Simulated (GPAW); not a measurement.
GaGe:

```
Ge Ga
1.0
     0.00000    2.89784    2.89784
     2.89784    0.00000    2.89784
     2.89784    2.89784    0.00000
Ge Ga
1 1
Direct
  0.00000 0.00000 0.00000
  0.25000 0.25000 0.25000
```

The cell comes from a database or a generator and needn't be the stable form of this composition.

| Item | Value |
| --- | --- |
| Program | GPAW 26.7.0 |
| Task | relaxation of cell and atoms |
| Functional | PBEsol |
| Dispersion | D3(BJ) |
| Potentials or basis | PAW data sets generated in the run's folder for this functional |
| Cutoff | 600 eV |
| Basis | pw |
| k mesh | 8 × 8 × 8 |
| Occupations | fermi-dirac, width 0.05 eV |
| Spin | no spin polarisation |

At the start: pressure -3.3 GPa; volume 24.33 Å³/atom.

Where does the relaxation end?

Over 4 steps the energy falls by 16.0 meV/atom and the volume is 22.86 Å³/atom (-6.1 %); space group F-43m (No. 216, to 0.05 Å).

The path:
| step | energy change (eV) | largest force (eV/Å) | pressure (GPa) | volume (Å³) |
| --- | --- | --- | --- | --- |
| 1 | 0.0000 | 0.0000 | -3.29 | 48.67 |
| 2 | -0.0098 | 0.0000 | -2.80 | 48.15 |
| 3 | -0.0318 | 0.0000 | 0.30 | 45.48 |
| 4 | -0.0320 | 0.0000 | -0.02 | 45.72 |

Final structure:
```xyz
2
Lattice="0.0000 2.8380 2.8380 2.8380 0.0000 2.8380 2.8380 2.8380 0.0000" Properties=species:S:1:pos:R:3 pbc="T T T"
Ge    0.0000    0.0000    0.0000
Ga    1.4190    1.4190    1.4190
```

Caveat: the real-space grid changes only in steps as the cell moves; pairwise dispersion overbinds metals, which lowers pressure and volume.

The PBEsol+D3(BJ) cell relaxation behind this (2 atoms in its input) took 31 s (wall time) on one thread of Arm Neoverse V2. The host was shared, so the time is rough.
